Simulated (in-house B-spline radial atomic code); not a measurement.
**Md⁹⁺: binding energies from hole states**

Wanted: ΔSCF binding energies of Md⁹⁺.

The numbers are computed with in-house B-spline radial atomic code version 1 (Dirac-Hartree-Fock, average of configuration, Fermi nucleus, basis-set limit), except any that are marked as measured or tabulated.

## Step 1: What is computed

```
element       : mendelevium (Z = 101)
charge        : +9
electrons     : 92
configuration : [Rn] 5f6
Hamiltonian   : Dirac-Coulomb
nucleus       : Fermi, rms radius 5.892 fm
```

Outer shells as boxes (Hund's rule):

[Rn] 5f6
```
[Rn] core
5f [↑ ][↑ ][↑ ][↑ ][↑ ][↑ ][  ]
```

The boxes draw the filling by Hund's rule, which heavy ions in jj coupling don't follow; these runs average over all states of the configuration.

Settings of the run:

```ini
Z = 101
electrons = 92.0
configuration = [Rn] 5f6
hamiltonian = dirac
method = hf
spin_polarised = False
nucleus = fermi
rms_radius = 5.892056891708521
mass_number = 258
atomic_mass = 258.098433634
speed_of_light = 137.035999084
```

This reference run was done before. Its total energy is -35771.889307 hartree, and its levels are (the highest eight at most):

```csv
orbital,occupation,energy (eV),<r> (bohr)
5p3/2,4,-462.18,0.6470
5d3/2,4,-329.64,0.6995
5d5/2,6,-313.04,0.7236
6s1/2,2,-214.58,1.133
6p1/2,2,-181.01,1.203
5f5/2,2.57143,-166.51,0.8715
5f7/2,3.42857,-163.61,0.8863
6p3/2,4,-155.33,1.358
```

## Step 2: The 1s hole

Settings: those of step 1 with these lines changed.

```diff
@@ -1,4 +1,4 @@
 Z = 101
-electrons = 92.0
-configuration = [Rn] 5f6
+electrons = 91.0
+configuration = 1s1 2s2 2p6 3s2 3p6 3d10 4s2 4p6 4d10 4f14 5s2 5p6 5d10 5f6 6s2 6p6
 hamiltonian = dirac
```

From the run's result record (rounded, not every field):

```text
{
  "status": "converged",
  "scf [iteration, energy, orbital gradient]": [
    [1, -30334.5748197, 1.71],
    [2, -30368.4937293, 0.807],
    [3, -30379.0914532, 0.222],
    [4, -30379.8328346, 0.0799],
    [5, -30379.893164, 0.0269],
    [6, -30379.9037438, 0.00701],
    [7, -30379.9041444, 0.000515],
    [8, -30379.9041477, 7.13e-05],
    [9, -30379.9041478, 2.9e-06],
    [10, -30379.9041478, 1.22e-07]
  ],
  "energy [hartree]": {"total": -30379.9041478, "kinetic": 38457.0599826, "nuclear": -80434.6567248, "coulomb": 12057.8754974, "exact_exchange": -460.182903033},
  "breit [hartree]": {"gaunt": 32.18978, "retardation": -4.235149, "frequency_dependence": -0.8747863},
  "qed [hartree]": {"self_energy": 33.01107, "uehling": -9.318521, "wichmann_kroll": 0.5456153},
  "recoil [hartree]": 0.037714,
  "total_with_corrections [hartree]": -30328.5484218,
  "orbitals [hartree, bohr; first row names the columns]": [
    ["name", "occ", "eps", "<r>"],
    ["1s1/2", 1.0, -5470.066, 0.011792],
    ["2s1/2", 2.0, -1078.427, 0.048223],
    ["2p1/2", 2.0, -1050.2265, 0.038298],
    ["2p3/2", 4.0, -815.27496, 0.049823],
    ["3s1/2", 2.0, -290.04226, 0.12601],
    ["3p1/2", 2.0, -275.35087, 0.11728],
    ["3p3/2", 4.0, -219.31676, 0.13777],
    ["3d3/2", 4.0, -194.53963, 0.11813],
    ["3d5/2", 6.0, -183.84821, 0.12405],
    ["4s1/2", 2.0, -85.121703, 0.27114],
    ["4p1/2", 2.0, -77.924591, 0.26719],
    ["4p3/2", 4.0, -62.388058, 0.30484],
    ["4d3/2", 4.0, -50.486881, 0.29794],
    ["4d5/2", 6.0, -47.70152, 0.30886],
    ["4f5/2", 6.0, -31.918266, 0.29104],
    ["4f7/2", 8.0, -31.144779, 0.29622],
    ["5s1/2", 2.0, -25.667843, 0.54847],
    ["5p1/2", 2.0, -22.486383, 0.56157],
    ["5p3/2", 4.0, -18.339959, 0.635],
    ["5d3/2", 4.0, -13.351106, 0.68324],
    ["5d5/2", 6.0, -12.695376, 0.70698],
    ["5f5/2", 2.5714, -7.1122911, 0.83796],
    ["5f7/2", 3.4286, -6.9924168, 0.85189],
    ["6s1/2", 2.0, -8.7677135, 1.1042],
    ["6p1/2", 2.0, -7.5093711, 1.1646],
    ["6p3/2", 4.0, -6.4766233, 1.3122]
  ],
  "sum_r [bohr^k]": {"-1": 796.5836, "1": 38.69226, "2": 30.55226},
  "energy_minus_base [hartree]": 5391.98516,
  "energy_minus_base_with_corrections [hartree]": 5354.20156
}
```

Wall time 1.3 s (1 thread, shared host).

energy_minus_base is the energy less that of the reference run.

## Step 3: The 2s hole

Settings: those of step 2 with these lines changed.

```diff
@@ -2,3 +2,3 @@
 electrons = 91.0
-configuration = 1s1 2s2 2p6 3s2 3p6 3d10 4s2 4p6 4d10 4f14 5s2 5p6 5d10 5f6 6s2 6p6
+configuration = 1s2 2s1 2p6 3s2 3p6 3d10 4s2 4p6 4d10 4f14 5s2 5p6 5d10 5f6 6s2 6p6
 hamiltonian = dirac
```

Results of the run:

```text
{
  "status": "converged",
  "scf [iteration, energy, orbital gradient]": [
    [1, -34670.8462024, 2.07],
    [2, -34705.2393356, 0.794],
    [3, -34715.4598006, 0.221],
    [4, -34716.1901506, 0.0805],
    [5, -34716.2517058, 0.0268],
    [6, -34716.2618589, 0.00777],
    [7, -34716.2624721, 0.000564],
    [8, -34716.2624762, 7.56e-05],
    [9, -34716.2624763, 3.03e-06],
    [10, -34716.2624763, 1.78e-07]
  ],
  "energy [hartree]": {"total": -34716.2624763, "kinetic": 44561.5539526, "nuclear": -91003.6196628, "coulomb": 12239.5647174, "exact_exchange": -513.761483439},
  "breit [hartree]": {"gaunt": 55.93987, "retardation": -5.843573, "frequency_dependence": -1.641875},
  "qed [hartree]": {"self_energy": 48.32237, "uehling": -14.04695, "wichmann_kroll": 0.8268292},
  "recoil [hartree]": 0.03912817,
  "total_with_corrections [hartree]": -34632.6666738,
  "orbitals [hartree, bohr; first row names the columns]": [
    ["name", "occ", "eps", "<r>"],
    ["1s1/2", 2.0, -5416.3677, 0.011811],
    ["2s1/2", 1.0, -1072.0548, 0.048615],
    ["2p1/2", 2.0, -1037.1127, 0.038668],
    ["2p3/2", 4.0, -808.44292, 0.05012],
    ["3s1/2", 2.0, -288.3465, 0.12644],
    ["3p1/2", 2.0, -273.18638, 0.11796],
    ["3p3/2", 4.0, -218.25635, 0.13825],
    ["3d3/2", 4.0, -194.30817, 0.11837],
    ["3d5/2", 6.0, -183.73243, 0.12423],
    ["4s1/2", 2.0, -84.703028, 0.272],
    ["4p1/2", 2.0, -77.386708, 0.26839],
    ["4p3/2", 4.0, -62.134419, 0.30568],
    ["4d3/2", 4.0, -50.445397, 0.29828],
    ["4d5/2", 6.0, -47.691554, 0.30909],
    ["4f5/2", 6.0, -32.016429, 0.29073],
    ["4f7/2", 8.0, -31.240597, 0.2959],
    ["5s1/2", 2.0, -25.563051, 0.55002],
    ["5p1/2", 2.0, -22.355501, 0.56379],
    ["5p3/2", 4.0, -18.283045, 0.63646],
    ["5d3/2", 4.0, -13.350438, 0.68363],
    ["5d5/2", 6.0, -12.701621, 0.70712],
    ["5f5/2", 2.5714, -7.1365528, 0.83623],
    ["5f7/2", 3.4286, -7.0159011, 0.85012],
    ["6s1/2", 2.0, -8.7415592, 1.1071],
    ["6p1/2", 2.0, -7.4780512, 1.1689],
    ["6p3/2", 4.0, -6.4641119, 1.3148]
  ],
  "sum_r [bohr^k]": {"-1": 901.326, "1": 38.70058, "2": 30.62184},
  "energy_minus_base [hartree]": 1055.62683,
  "energy_minus_base_with_corrections [hartree]": 1050.08331
}
```

It took 1.3 s on 1 thread, shared host.

## Step 4: The 2p1/2 hole

In configurations, a minus sign after the shell means j = l − 1/2 and a plus sign j = l + 1/2; the count of electrons follows.

Settings: those of step 3 with these lines changed.

```diff
@@ -2,3 +2,3 @@
 electrons = 91.0
-configuration = 1s2 2s1 2p6 3s2 3p6 3d10 4s2 4p6 4d10 4f14 5s2 5p6 5d10 5f6 6s2 6p6
+configuration = 1s2 2s2 2p-1 2p+4 3s2 3p6 3d10 4s2 4p6 4d10 4f14 5s2 5p6 5d10 5f6 6s2 6p6
 hamiltonian = dirac
```

Results of the run:

```text
{
  "status": "converged",
  "scf [iteration, energy, orbital gradient]": [
    [1, -34706.2058336, 2.79],
    [2, -34740.3242121, 0.798],
    [3, -34750.6407328, 0.221],
    [4, -34751.3737991, 0.0803],
    [5, -34751.4350384, 0.0268],
    [6, -34751.4453081, 0.00757],
    [7, -34751.445858, 0.000549],
    [8, -34751.4458618, 7.47e-05],
    [9, -34751.4458619, 3.4e-06],
    [10, -34751.4458619, 1.56e-07]
  ],
  "energy [hartree]": {"total": -34751.4458619, "kinetic": 44616.0348173, "nuclear": -91061.0985416, "coulomb": 12208.6072972, "exact_exchange": -514.989434835},
  "breit [hartree]": {"gaunt": 53.59903, "retardation": -5.644125, "frequency_dependence": -1.62019},
  "qed [hartree]": {"self_energy": 51.11795, "uehling": -14.85833, "wichmann_kroll": 0.8681334},
  "recoil [hartree]": 0.04333758,
  "total_with_corrections [hartree]": -34667.9400582,
  "orbitals [hartree, bohr; first row names the columns]": [
    ["name", "occ", "eps", "<r>"],
    ["1s1/2", 2.0, -5423.0189, 0.011801],
    ["2s1/2", 2.0, -1072.0529, 0.048451],
    ["2p1/2", 1.0, -1041.6413, 0.03879],
    ["2p3/2", 4.0, -811.19371, 0.050034],
    ["3s1/2", 2.0, -288.93124, 0.12636],
    ["3p1/2", 2.0, -273.1032, 0.11784],
    ["3p3/2", 4.0, -218.59767, 0.13811],
    ["3d3/2", 4.0, -194.24956, 0.11837],
    ["3d5/2", 6.0, -183.88716, 0.12411],
    ["4s1/2", 2.0, -84.840902, 0.27174],
    ["4p1/2", 2.0, -77.372157, 0.26836],
    ["4p3/2", 4.0, -62.216104, 0.30542],
    ["4d3/2", 4.0, -50.427478, 0.29829],
    ["4d5/2", 6.0, -47.726144, 0.30891],
    ["4f5/2", 6.0, -31.99218, 0.2908],
    ["4f7/2", 8.0, -31.218508, 0.29597],
    ["5s1/2", 2.0, -25.597896, 0.54954],
    ["5p1/2", 2.0, -22.34986, 0.56381],
    ["5p3/2", 4.0, -18.302364, 0.63599],
    ["5d3/2", 4.0, -13.344329, 0.68375],
    ["5d5/2", 6.0, -12.707767, 0.70681],
    ["5f5/2", 2.5714, -7.1308252, 0.83666],
    ["5f7/2", 3.4286, -7.0105518, 0.8505],
    ["6s1/2", 2.0, -8.7503035, 1.1062],
    ["6p1/2", 2.0, -7.4764032, 1.169],
    ["6p3/2", 4.0, -6.4685132, 1.314]
  ],
  "sum_r [bohr^k]": {"-1": 901.9156, "1": 38.69983, "2": 30.60633},
  "energy_minus_base [hartree]": 1020.44344,
  "energy_minus_base_with_corrections [hartree]": 1014.80993
}
```

Wall time 1.3 s (1 thread, shared host).

## Step 5: The 2p3/2 hole

Settings of the run:

```ini
Z = 101
electrons = 91.0
configuration = 1s2 2s2 2p-2 2p+3 3s2 3p6 3d10 4s2 4p6 4d10 4f14 5s2 5p6 5d10 5f6 6s2 6p6
hamiltonian = dirac
method = hf
spin_polarised = False
nucleus = fermi
rms_radius = 5.892056891708521
mass_number = 258
atomic_mass = 258.098433634
speed_of_light = 137.035999084
```

Results of the run:

```text
{
  "status": "converged",
  "scf [iteration, energy, orbital gradient]": [
    [1, -34932.2556154, 2.1],
    [2, -34966.6330374, 0.794],
    [3, -34976.8347773, 0.221],
    [4, -34977.5643344, 0.0804],
    [5, -34977.6259035, 0.0268],
    [6, -34977.6360541, 0.00772],
    [7, -34977.6366552, 0.000552],
    [8, -34977.6366591, 7.36e-05],
    [9, -34977.6366591, 3.18e-06],
    [10, -34977.6366591, 1.99e-07]
  ],
  "energy [hartree]": {"total": -34977.6366591, "kinetic": 45541.1083859, "nuclear": -92246.76642, "coulomb": 12248.0537982, "exact_exchange": -520.03242333},
  "breit [hartree]": {"gaunt": 55.94899, "retardation": -5.633344, "frequency_dependence": -1.25679},
  "qed [hartree]": {"self_energy": 51.26985, "uehling": -15.05184, "wichmann_kroll": 0.881722},
  "recoil [hartree]": 0.04181517,
  "total_with_corrections [hartree]": -34891.4362537,
  "orbitals [hartree, bohr; first row names the columns]": [
    ["name", "occ", "eps", "<r>"],
    ["1s1/2", 2.0, -5414.6592, 0.011807],
    ["2s1/2", 2.0, -1069.8706, 0.048507],
    ["2p1/2", 2.0, -1037.6705, 0.038686],
    ["2p3/2", 3.0, -809.49548, 0.050307],
    ["3s1/2", 2.0, -288.574, 0.12647],
    ["3p1/2", 2.0, -273.15454, 0.11797],
    ["3p3/2", 4.0, -218.10506, 0.13817],
    ["3d3/2", 4.0, -194.34873, 0.11835],
    ["3d5/2", 6.0, -183.59786, 0.1243],
    ["4s1/2", 2.0, -84.755735, 0.27193],
    ["4p1/2", 2.0, -77.380148, 0.26841],
    ["4p3/2", 4.0, -62.100905, 0.30576],
    ["4d3/2", 4.0, -50.459279, 0.29824],
    ["4d5/2", 6.0, -47.665361, 0.3092],
    ["4f5/2", 6.0, -32.022893, 0.29071],
    ["4f7/2", 8.0, -31.245128, 0.2959],
    ["5s1/2", 2.0, -25.577401, 0.54986],
    ["5p1/2", 2.0, -22.354454, 0.56382],
    ["5p3/2", 4.0, -18.274882, 0.63665],
    ["5d3/2", 4.0, -13.354228, 0.68352],
    ["5d5/2", 6.0, -12.696239, 0.70734],
    ["5f5/2", 2.5714, -7.1379654, 0.83612],
    ["5f7/2", 3.4286, -7.0170004, 0.85005],
    ["6s1/2", 2.0, -8.745427, 1.1067],
    ["6p1/2", 2.0, -7.4777781, 1.1689],
    ["6p3/2", 4.0, -6.4621462, 1.3152]
  ],
  "sum_r [bohr^k]": {"-1": 913.6579, "1": 38.70173, "2": 30.62586},
  "energy_minus_base [hartree]": 794.252648,
  "energy_minus_base_with_corrections [hartree]": 791.313733
}
```

Wall time 1.3 s (1 thread, shared host).

[end of part 1 of 2]
